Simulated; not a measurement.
**TiNH2 (octet): correlated methods under varied settings**

What do other methods and options give for TiNH2 (octet) at this geometry, and how long do they take?

Method: the settings change from run to run; program: unnamed code, Gaussian basis.

34 further runs of the same task are left out: 15 for a known fault of the program, 9 that didn't finish, 10 set aside as unsound or not needed.

## (1) The system

The geometry is a PBE0/def2-TZVP stationary point (not a proven minimum) of the parent state, kept for this charge and spin.

4 atoms, charge 0, spin multiplicity 8.

Atoms are counted from 1 here; the program's logs count them from 0.

Bond lengths: Ti1–N2 2.417 Å, N2–H3 1.025 Å, N2–H4 1.025 Å. Angles: Ti1–N2–H3 126.9°, Ti1–N2–H4 126.9°, H3–N2–H4 106.2°.

Geometry (Å):

```
Ti    0.0000    0.0000   -0.6256
N     0.0000    0.0000    1.7916
H     0.0000    0.8197    2.4067
H     0.0000   -0.8197    2.4067
```

## (2) CCSDT on UHF/STO-3G

Contents of in.yaml:

```yaml
crystal:
  periodic: [false, false, false]
  atoms:
    - {symbol: Ti, position_ang: [0.000000, 0.000000, -0.625607]}
    - {symbol: N, position_ang: [0.000000, 0.000000, 1.791593]}
    - {symbol: H, position_ang: [0.000000, 0.819700, 2.406693]}
    - {symbol: H, position_ang: [0.000000, -0.819700, 2.406693]}
basis:
  gaussian: {orbitals: STO-3G}
magnetization: {spin_polarized: true, initial_magnetization: 7}
correlation: {method: ccsdt, electrons: outside_noble_gas}
output: {forces: true}
```

Run with:

```console
$ dft run in.yaml --threads 1 --pin off --events-out ev --progress --plain --max-ram 2393MiB
```

The program printed:

```text
Functional definition: HF
  name "HF"
  cite "Fock, Z. Phys. 61, 126 (1930) doi:10.1007/BF01340294"
  parent pbe
  exchange = exact_x
  correlation = 0
484 factors; integrals over basis functions are off by at most 7.4e-8 eV
mean field evaluation 1: about -24316.0180 eV, gradient 1.9e1 eV
mean field evaluation 2: about -24316.0556 eV, gradient 1.9e1 eV
mean field evaluation 4: about -24320.9048 eV, gradient 4.8e0 eV
mean field evaluation 8: about -24322.6253 eV, gradient 8.8e-1 eV
mean field evaluation 16: about -24324.0685 eV, gradient 6.0e-1 eV
mean field evaluation 32: about -24324.0728 eV, gradient 6.4e-3 eV
mean field evaluation 64: about -24322.5486 eV, gradient 8.9e-1 eV
mean field evaluation 96: about -24324.0268 eV, gradient 2.3e-1 eV
mean field evaluation 128: about -24324.0267 eV, gradient 3.0e-6 eV
mean field evaluation 160: about -24324.0190 eV, gradient 2.0e-1 eV
mean field evaluation 192: about -24324.0267 eV, gradient 5.6e-3 eV
mean field evaluation 224: about -24323.7906 eV, gradient 2.6e0 eV
mean field evaluation 256: about -24324.0231 eV, gradient 2.1e-2 eV
mean field evaluation 288: about -24324.0728 eV, gradient 1.4e-2 eV
mean field evaluation 320: about -24324.0703 eV, gradient 2.4e-6 eV
mean field evaluation 352: about -24323.4191 eV, gradient 1.2e0 eV
mean field evaluation 384: about -24324.0250 eV, gradient 1.6e-1 eV
mean field evaluation 416: about -24324.0270 eV, gradient 3.3e-2 eV
mean field evaluation 448: about -24323.6231 eV, gradient 6.1e-3 eV
mean field evaluation 480: about -24323.4208 eV, gradient 5.4e-4 eV
mean field evaluation 512: about -24322.8683 eV, gradient 3.2e0 eV
mean field evaluation 544: about -24323.2567 eV, gradient 9.5e-4 eV
mean field evaluation 576: about -24323.1436 eV, gradient 7.9e-4 eV
mean field evaluation 608: about -24323.0641 eV, gradient 4.2e-1 eV
mean field evaluation 640: about -24322.6246 eV, gradient 1.2e0 eV
mean field evaluation 672: about -24322.9951 eV, gradient 7.7e-2 eV
mean field evaluation 704: about -24322.4227 eV, gradient 1.7e0 eV
mean field evaluation 736: about -24321.8804 eV, gradient 9.6e-1 eV
mean field evaluation 768: about -24321.8870 eV, gradient 3.2e-1 eV
mean field evaluation 800: about -24321.8193 eV, gradient 2.7e-3 eV
mean field evaluation 832: about -24323.2083 eV, gradient 5.5e-1 eV
mean field evaluation 864: about -24323.3047 eV, gradient 1.4e0 eV
mean field evaluation 896: about -24323.1001 eV, gradient 5.6e-1 eV
mean field evaluation 928: about -24323.2640 eV, gradient 1.5e-3 eV
mean field evaluation 960: about -24322.9996 eV, gradient 7.0e-1 eV
mean field evaluation 992: about -24323.0382 eV, gradient 9.2e-1 eV
mean field evaluation 1024: about -24323.6199 eV, gradient 8.0e-1 eV
mean field evaluation 1056: about -24323.2226 eV, gradient 1.7e0 eV
mean field evaluation 1088: about -24321.9234 eV, gradient 2.1e0 eV
mean field evaluation 1120: about -24322.2444 eV, gradient 4.5e-1 eV
mean field evaluation 1152: about -24322.1231 eV, gradient 8.0e-5 eV
mean field evaluation 1184: about -24323.2309 eV, gradient 2.5e-4 eV
mean field evaluation 1216: about -24321.5990 eV, gradient 5.5e0 eV
mean field evaluation 1248: about -24324.0728 eV, gradient 2.1e-2 eV
mean field evaluation 1280: about -24324.0200 eV, gradient 5.2e-2 eV
mean field evaluation 1312: about -24323.4792 eV, gradient 1.1e-1 eV
mean field evaluation 1344: about -24323.9388 eV, gradient 3.9e-1 eV
mean field evaluation 1376: about -24323.7250 eV, gradient 8.1e-1 eV
mean field evaluation 1408: about -24322.9890 eV, gradient 1.8e0 eV
mean field evaluation 1440: about -24323.0590 eV, gradient 9.6e-3 eV
mean field evaluation 1472: about -24323.0590 eV, gradient 1.1e-2 eV
mean field evaluation 1504: about -24321.0635 eV, gradient 2.9e0 eV
mean field evaluation 1536: about -24323.2622 eV, gradient 2.1e-4 eV
mean field evaluation 1568: about -24321.1444 eV, gradient 3.2e0 eV
mean field evaluation 1600: about -24321.9737 eV, gradient 9.1e-1 eV
mean field evaluation 1632: about -24324.0266 eV, gradient 2.1e-2 eV
mean field evaluation 1664: about -24323.6231 eV, gradient 2.6e-4 eV
mean field evaluation 1696: about -24323.4833 eV, gradient 6.1e-2 eV
mean field evaluation 1728: about -24322.8709 eV, gradient 2.7e-2 eV
mean field evaluation 1760: about -24323.2876 eV, gradient 1.3e-1 eV
mean field evaluation 1792: about -24323.1303 eV, gradient 8.0e-2 eV
mean field evaluation 1824: about -24322.9949 eV, gradient 7.7e-2 eV
mean field evaluation 1856: about -24322.9547 eV, gradient 1.1e-1 eV
mean field evaluation 1888: about -24324.0267 eV, gradient 3.8e-2 eV
mean field evaluation 1920: about -24324.0744 eV, gradient 2.3e-2 eV
mean field evaluation 1952: about -24322.1895 eV, gradient 7.0e-1 eV
mean field evaluation 1984: about -24321.9113 eV, gradient 4.5e-4 eV
mean field evaluation 2016: about -24322.1318 eV, gradient 1.2e-1 eV
mean field evaluation 2048: about -24324.0703 eV, gradient 1.7e-2 eV
mean field evaluation 2080: about -24324.0729 eV, gradient 4.1e-3 eV
mean field evaluation 2112: about -24323.2932 eV, gradient 2.7e-1 eV
mean field evaluation 2144: about -24323.4622 eV, gradient 1.0e-4 eV
mean field evaluation 2176: about -24322.8710 eV, gradient 1.6e-4 eV
mean field -24324.07285383 eV, -893.8931899296 hartree, gradient 9.8e-7 eV, S^2 15.759794; 50 other end points of the search recorded, 0 dependent functions left out
determinant -24324.07285383 eV, -893.8931899296 hartree, with singles and doubles -24325.27311040 eV, -893.9372985450 hartree
determinant -24324.07030059 eV, -893.8930960996 hartree, with singles and doubles -24325.26777563 eV, -893.9371024957 hartree
determinant -24324.02669710 eV, -893.8914937009 hartree, with singles and doubles -24325.28621520 eV, -893.9377801374 hartree
determinant -24324.02024425 eV, -893.8912565632 hartree, with singles and doubles -24325.27774897 eV, -893.9374690094 hartree
determinant -24323.62312956 eV, -893.8766628675 hartree, with singles and doubles -24325.11178920 eV, -893.9313701001 hartree
determinant -24323.47965346 eV, -893.8713902180 hartree, with singles and doubles -24324.92570202 eV, -893.9245315223 hartree
determinant -24323.46221203 eV, -893.8707492574 hartree, with singles and doubles -24324.92308659 eV, -893.9244354071 hartree
determinant -24323.42084239 eV, -893.8692289509 hartree, with singles and doubles -24324.90491927 eV, -893.9237677706 hartree
determinant -24323.26396929 eV, -893.8634639711 hartree, with singles and doubles -24324.70843634 eV, -893.9165471559 hartree
determinant -24323.26219399 eV, -893.8633987297 hartree, with singles and doubles -24324.66765194 eV, -893.9150483570 hartree
determinant -24323.25668122 eV, -893.8631961393 hartree, with singles and doubles -24324.67651381 eV, -893.9153740244 hartree
determinant -24323.23085293 eV, -893.8622469670 hartree, with singles and doubles -24324.65175200 eV, -893.9144640448 hartree
determinant -24323.22042467 eV, -893.8618637358 hartree, with singles and doubles -24324.56710958 eV, -893.9113534934 hartree
determinant -24323.16744192 eV, -893.8599166555 hartree, with singles and doubles -24324.56854621 eV, -893.9114062884 hartree
determinant -24323.14356374 eV, -893.8590391486 hartree, with singles and doubles -24324.55952204 eV, -893.9110746565 hartree
determinant -24323.14086772 eV, -893.8589400717 hartree, with singles and doubles -24324.55447889 eV, -893.9108893239 hartree
determinant -24323.12984119 eV, -893.8585348543 hartree, with singles and doubles -24324.55463317 eV, -893.9108949938 hartree
determinant -24323.05904859 eV, -893.8559332743 hartree, with singles and doubles -24324.63131243 eV, -893.9137129044 hartree
determinant -24323.02048228 eV, -893.8545159882 hartree, with singles and doubles -24324.57226146 eV, -893.9115428212 hartree
determinant -24322.99534888 eV, -893.8535923528 hartree, with singles and doubles -24324.59363788 eV, -893.9123283905 hartree
determinant -24322.94769983 eV, -893.8518412825 hartree, with singles and doubles -24324.51733133 eV, -893.9095241764 hartree
determinant -24322.87292369 eV, -893.8490933101 hartree, with singles and doubles -24324.42382623 eV, -893.9060879274 hartree
determinant -24322.87097681 eV, -893.8490217637 hartree, with singles and doubles -24324.44109085 eV, -893.9067223903 hartree
determinant -24322.39926409 eV, -893.8316866411 hartree, with singles and doubles -24323.48572185 eV, -893.8716132271 hartree
determinant -24322.12310607 eV, -893.8215380209 hartree, with singles and doubles -24323.54039434 eV, -893.8736224042 hartree
determinant -24322.12256883 eV, -893.8215182776 hartree, with singles and doubles -24323.53963681 eV, -893.8735945655 hartree
determinant -24322.08528345 eV, -893.8201480651 hartree, with singles and doubles -24323.38697808 eV, -893.8679844606 hartree
determinant -24322.00625484 eV, -893.8172438175 hartree, with singles and doubles -24323.32560165 eV, -893.8657289184 hartree
determinant -24321.91131647 eV, -893.8137548966 hartree, with singles and doubles -24323.26649289 eV, -893.8635567116 hartree
determinant -24321.81930318 eV, -893.8103734706 hartree, with singles and doubles -24323.17210531 eV, -893.8600880321 hartree
determinant -24321.20693412 eV, -893.7878693229 hartree, with singles and doubles -24322.69008343 eV, -893.8423740545 hartree
determinant -24324.07285383 eV, -893.8931899296 hartree, with singles and doubles -24325.28748541 eV, -893.9378268166 hartree
determinant -24324.07030059 eV, -893.8930960996 hartree, with singles and doubles -24325.28197037 eV, -893.9376241428 hartree
determinant -24324.02669710 eV, -893.8914937009 hartree, with singles and doubles -24325.33204349 eV, -893.9394642961 hartree
determinant -24324.02024425 eV, -893.8912565632 hartree, with singles and doubles -24325.32979899 eV, -893.9393818121 hartree
determinant -24323.62312956 eV, -893.8766628675 hartree, with singles and doubles -24325.17360955 eV, -893.9336419560 hartree
determinant -24323.47965346 eV, -893.8713902180 hartree, with singles and doubles -24325.18392333 eV, -893.9340209803 hartree
determinant -24323.46221203 eV, -893.8707492574 hartree, with singles and doubles -24324.89737330 eV, -893.9234904613 hartree
determinant -24323.42084239 eV, -893.8692289509 hartree, with singles and doubles -24325.19301884 eV, -893.9343552344 hartree
mean field evaluation 2208: about -24324.0267 eV, gradient 1.1e-5 eV
10 core orbitals not correlated: weight in the atoms' cores, before any rotation towards them, 0.998 or more for the frozen orbitals, at most 0.001 for the correlated occupied ones
reference -24324.02669710 eV, -893.8914937009 hartree; 9, 2 occupied and 6, 13 virtual orbitals, 484 factors
second order -0.76056441 eV of doubles, -0.00000000 eV of singles
cycle   1  -1.00735685 eV  change   -2.5e-1 eV  update   4.7e-2
cycle   2  -1.19527400 eV  change   -1.9e-1 eV  update   3.1e-2
cycle   3  -1.26308163 eV  change   -6.8e-2 eV  update   2.0e-2
cycle   4  -1.28075228 eV  change   -1.8e-2 eV  update   1.2e-2
cycle   5  -1.29096334 eV  change   -1.0e-2 eV  update   9.2e-3
cycle   6  -1.30480604 eV  change   -1.4e-2 eV  update   7.4e-3
cycle   7  -1.31778288 eV  change   -1.3e-2 eV  update   5.9e-3
cycle   8  -1.32531061 eV  change   -7.5e-3 eV  update   4.9e-3
cycle   9  -1.33418156 eV  change   -8.9e-3 eV  update   4.1e-3
cycle  10  -1.33463859 eV  change   -4.6e-4 eV  update   3.5e-3
cycle  11  -1.33888578 eV  change   -4.2e-3 eV  update   3.0e-3
cycle  12  -1.34152599 eV  change   -2.6e-3 eV  update   2.3e-3
cycle  13  -1.34578402 eV  change   -4.3e-3 eV  update   1.9e-3
cycle  14  -1.34572325 eV  change    6.1e-5 eV  update   1.5e-3
cycle  15  -1.34585269 eV  change   -1.3e-4 eV  update   1.2e-3
cycle  16  -1.34718779 eV  change   -1.3e-3 eV  update   1.0e-3
cycle  17  -1.34761018 eV  change   -4.2e-4 eV  update   8.6e-4
cycle  18  -1.34774455 eV  change   -1.3e-4 eV  update   7.5e-4
cycle  19  -1.34785916 eV  change   -1.1e-4 eV  update   6.5e-4
cycle  20  -1.34860204 eV  change   -7.4e-4 eV  update   5.5e-4
cycle  21  -1.34888413 eV  change   -2.8e-4 eV  update   4.5e-4
cycle  22  -1.34869777 eV  change    1.9e-4 eV  update   3.6e-4
cycle  23  -1.34864716 eV  change    5.1e-5 eV  update   2.9e-4
cycle  24  -1.34868849 eV  change   -4.1e-5 eV  update   2.3e-4
cycle  25  -1.34883084 eV  change   -1.4e-4 eV  update   1.7e-4
cycle  26  -1.34883025 eV  change    5.9e-7 eV  update   1.3e-4
cycle  27  -1.34879260 eV  change    3.8e-5 eV  update   9.2e-5
cycle  28  -1.34875087 eV  change    4.2e-5 eV  update   7.8e-5
cycle  29  -1.34873726 eV  change    1.4e-5 eV  update   5.2e-5
cycle  30  -1.34874025 eV  change   -3.0e-6 eV  update   3.9e-5
cycle  31  -1.34875231 eV  change   -1.2e-5 eV  update   3.7e-5
cycle  32  -1.34876528 eV  change   -1.3e-5 eV  update   3.0e-5
cycle  33  -1.34877624 eV  change   -1.1e-5 eV  update   2.0e-5
cycle  34  -1.34878252 eV  change   -6.3e-6 eV  update   2.1e-5
cycle  35  -1.34878190 eV  change    6.3e-7 eV  update   1.3e-5
cycle  36  -1.34878026 eV  change    1.6e-6 eV  update   1.2e-5
cycle  37  -1.34877874 eV  change    1.5e-6 eV  update   8.9e-6
cycle  38  -1.34877614 eV  change    2.6e-6 eV  update   1.1e-5
cycle  39  -1.34877253 eV  change    3.6e-6 eV  update   7.8e-6
cycle  40  -1.34876752 eV  change    5.0e-6 eV  update   7.3e-6
cycle  41  -1.34876519 eV  change    2.3e-6 eV  update   7.5e-6
cycle  42  -1.34876383 eV  change    1.4e-6 eV  update   4.8e-6
cycle  43  -1.34876258 eV  change    1.2e-6 eV  update   5.3e-6
cycle  44  -1.34876243 eV  change    1.5e-7 eV  update   2.3e-6
cycle  45  -1.34876211 eV  change    3.3e-7 eV  update   4.1e-6
cycle  46  -1.34876161 eV  change    5.0e-7 eV  update   2.4e-6
cycle  47  -1.34876090 eV  change    7.1e-7 eV  update   1.7e-6
cycle  48  -1.34876046 eV  change    4.4e-7 eV  update   2.7e-6
cycle  49  -1.34876005 eV  change    4.1e-7 eV  update   1.8e-6
cycle  50  -1.34875982 eV  change    2.4e-7 eV  update   5.3e-7
cycle  51  -1.34875954 eV  change    2.8e-7 eV  update   1.1e-6
cycle  52  -1.34875917 eV  change    3.7e-7 eV  update   8.7e-7
cycle  53  -1.34875918 eV  change   -8.8e-9 eV  update   1.4e-7
the calculation of the forces begins
Total energy: -24325.37545627 eV, -893.9410596864 hartree
Atom 0 at     0.000000     0.000000    -0.625607 Å, force     0.000000    -0.000000    -1.474071 eV/Å
Atom 1 at     0.000000     0.000000     1.791593 Å, force    -0.000000     0.000000    -1.522782 eV/Å
Atom 2 at     0.000000     0.819700     2.406693 Å, force    -0.000000     5.547553     1.498427 eV/Å
Atom 3 at     0.000000    -0.819700     2.406693 Å, force    -0.000000    -5.547553     1.498427 eV/Å
Dipole moment:     0.000000     0.000000     2.337340 e Å
```

It took 14 s on 1 thread of Arm Neoverse V2, shared host.

From the report: ⟨S²⟩ of the determinant 15.759 (pure octet: 15.75); correlation -1.3488 eV; T1 0.031; largest double amplitude 0.27.

## (3) HF/6-31G

in.yaml, as its differences from that of step 2:

```diff
@@ -8,5 +8,6 @@
 basis:
-  gaussian: {orbitals: STO-3G}
-magnetization: {spin_polarized: true, initial_magnetization: 7}
-correlation: {method: ccsdt, electrons: outside_noble_gas}
-output: {forces: true}
+  gaussian: {orbitals: 6-31G}
+magnetization: {spin_polarized: false, initial_magnetization: 7}
+hamiltonian: {xc: hf, pseudopotentials: {relativity: none}}
+accuracy: high
+output: {orbitals: {seedname: orbitals}}
```

Launched as before.

The program printed:

```text
Functional definition: HF
  name "HF"
  cite "Fock, Z. Phys. 61, 126 (1930) doi:10.1007/BF01340294"
  parent pbe
  exchange = exact_x
  correlation = 0
992 factors; integrals over basis functions are off by at most 3.7e-9 eV
mean field evaluation 1: about -24577.0299 eV, gradient 2.7e1 eV
mean field evaluation 2: about -24578.2953 eV, gradient 2.6e1 eV
mean field evaluation 4: about -24584.0098 eV, gradient 1.3e1 eV
mean field evaluation 8: about -24586.0366 eV, gradient 9.5e-1 eV
mean field evaluation 16: about -24586.2729 eV, gradient 1.2e-3 eV
mean field evaluation 32: about -24586.2729 eV, gradient 1.6e-4 eV
mean field evaluation 64: about -24586.4786 eV, gradient 1.5e-4 eV
mean field evaluation 96: about -24584.8515 eV, gradient 1.6e1 eV
mean field evaluation 128: about -24584.6925 eV, gradient 1.0e1 eV
mean field evaluation 160: about -24586.3810 eV, gradient 9.1e-1 eV
mean field evaluation 192: about -24586.4556 eV, gradient 1.1e-1 eV
mean field evaluation 224: about -24586.4108 eV, gradient 1.1e0 eV
mean field evaluation 256: about -24586.3819 eV, gradient 1.9e-1 eV
mean field evaluation 288: about -24583.6025 eV, gradient 1.4e1 eV
mean field evaluation 320: about -24585.4638 eV, gradient 4.8e0 eV
mean field evaluation 352: about -24586.4219 eV, gradient 9.2e-2 eV
mean field evaluation 384: about -24582.3299 eV, gradient 2.1e1 eV
mean field evaluation 416: about -24586.1006 eV, gradient 5.4e-1 eV
mean field evaluation 448: about -24585.6847 eV, gradient 7.8e-1 eV
mean field evaluation 480: about -24585.7127 eV, gradient 5.8e-1 eV
mean field evaluation 512: about -24585.7633 eV, gradient 6.2e-1 eV
mean field evaluation 544: about -24583.8174 eV, gradient 1.5e1 eV
mean field evaluation 576: about -24586.1460 eV, gradient 1.3e0 eV
mean field evaluation 608: about -24585.1135 eV, gradient 1.7e0 eV
mean field evaluation 640: about -24585.9235 eV, gradient 1.6e0 eV
mean field evaluation 672: about -24586.4151 eV, gradient 7.1e-1 eV
mean field evaluation 704: about -24586.4785 eV, gradient 2.3e-3 eV
mean field evaluation 736: about -24586.3667 eV, gradient 2.1e-2 eV
mean field evaluation 768: about -24586.0553 eV, gradient 4.0e-1 eV
mean field evaluation 800: about -24580.9414 eV, gradient 8.2e0 eV
mean field evaluation 832: about -24586.0114 eV, gradient 2.7e0 eV
mean field evaluation 864: about -24586.4596 eV, gradient 2.2e-4 eV
mean field evaluation 896: about -24574.3717 eV, gradient 9.1e0 eV
mean field evaluation 928: about -24586.4738 eV, gradient 2.9e-1 eV
mean field -24586.47860844 eV, -903.5364235464 hartree, gradient 1.9e-8 eV, S^2 15.750000; 16 other end points of the search recorded, 0 dependent functions left out
reference -24586.47860844 eV, -903.5364235464 hartree; 19, 12 occupied and 23, 30 virtual orbitals, 992 factors
Total energy: -24586.47860844 eV, -903.5364235464 hartree
```

Run time: 9.5 s. Hardware: 1 thread of Arm Neoverse V2, shared host.

## (4) HF/6-31G

in.yaml, as its differences from that of step 3:

```diff
@@ -10,4 +10,4 @@
 magnetization: {spin_polarized: false, initial_magnetization: 7}
-hamiltonian: {xc: hf, pseudopotentials: {relativity: none}}
-accuracy: high
-output: {orbitals: {seedname: orbitals}}
+hamiltonian: {xc: hf}
+scf: {lower_state_search: off}
+output: {forces: true, orbitals: {seedname: orbitals}}
```

Same command.

The program printed:

```text
Functional definition: HF
  name "HF"
  cite "Fock, Z. Phys. 61, 126 (1930) doi:10.1007/BF01340294"
  parent pbe
  exchange = exact_x
  correlation = 0
these checks for a lower state are left out or cut short: stability, starts, cluster_reference, orbital_swaps, neighbouring_geometries, increment
600 factors; integrals over basis functions are off by at most 3.3e-4 eV
mean field evaluation 1: about -24576.7139 eV, gradient 2.8e1 eV
mean field evaluation 2: about -24576.9068 eV, gradient 2.8e1 eV
mean field evaluation 4: about -24579.6388 eV, gradient 2.0e1 eV
mean field evaluation 8: about -24586.2912 eV, gradient 1.4e0 eV
mean field evaluation 16: about -24586.2726 eV, gradient 2.2e-6 eV
mean field -24586.27255180 eV, -903.5288511046 hartree, gradient 2.2e-6 eV, S^2 15.750000; 0 other end points of the search recorded, 0 dependent functions left out
the calculation of the forces begins
reference -24586.27255180 eV, -903.5288511046 hartree; 19, 12 occupied and 23, 30 virtual orbitals, 600 factors
Total energy: -24586.27255180 eV, -903.5288511046 hartree
Atom 0 at     0.000000     0.000000    -0.625607 Å, force     0.000000     0.000000    -2.179118 eV/Å
Atom 1 at     0.000000     0.000000     1.791593 Å, force    -0.000000    -0.000000     3.926682 eV/Å
Atom 2 at     0.000000     0.819700     2.406693 Å, force     0.000000     3.448590    -0.873782 eV/Å
Atom 3 at     0.000000    -0.819700     2.406693 Å, force     0.000000    -3.448590    -0.873782 eV/Å
Dipole moment:    -0.000000     0.000000     1.232850 e Å
Checks for a lower state left out: stability, starts, cluster_reference, orbital_swaps, neighbouring_geometries, increment
```

Run time: 0.66 s. Hardware: 1 thread of Arm Neoverse V2, shared host.

(Continued in part 2 of 2.)
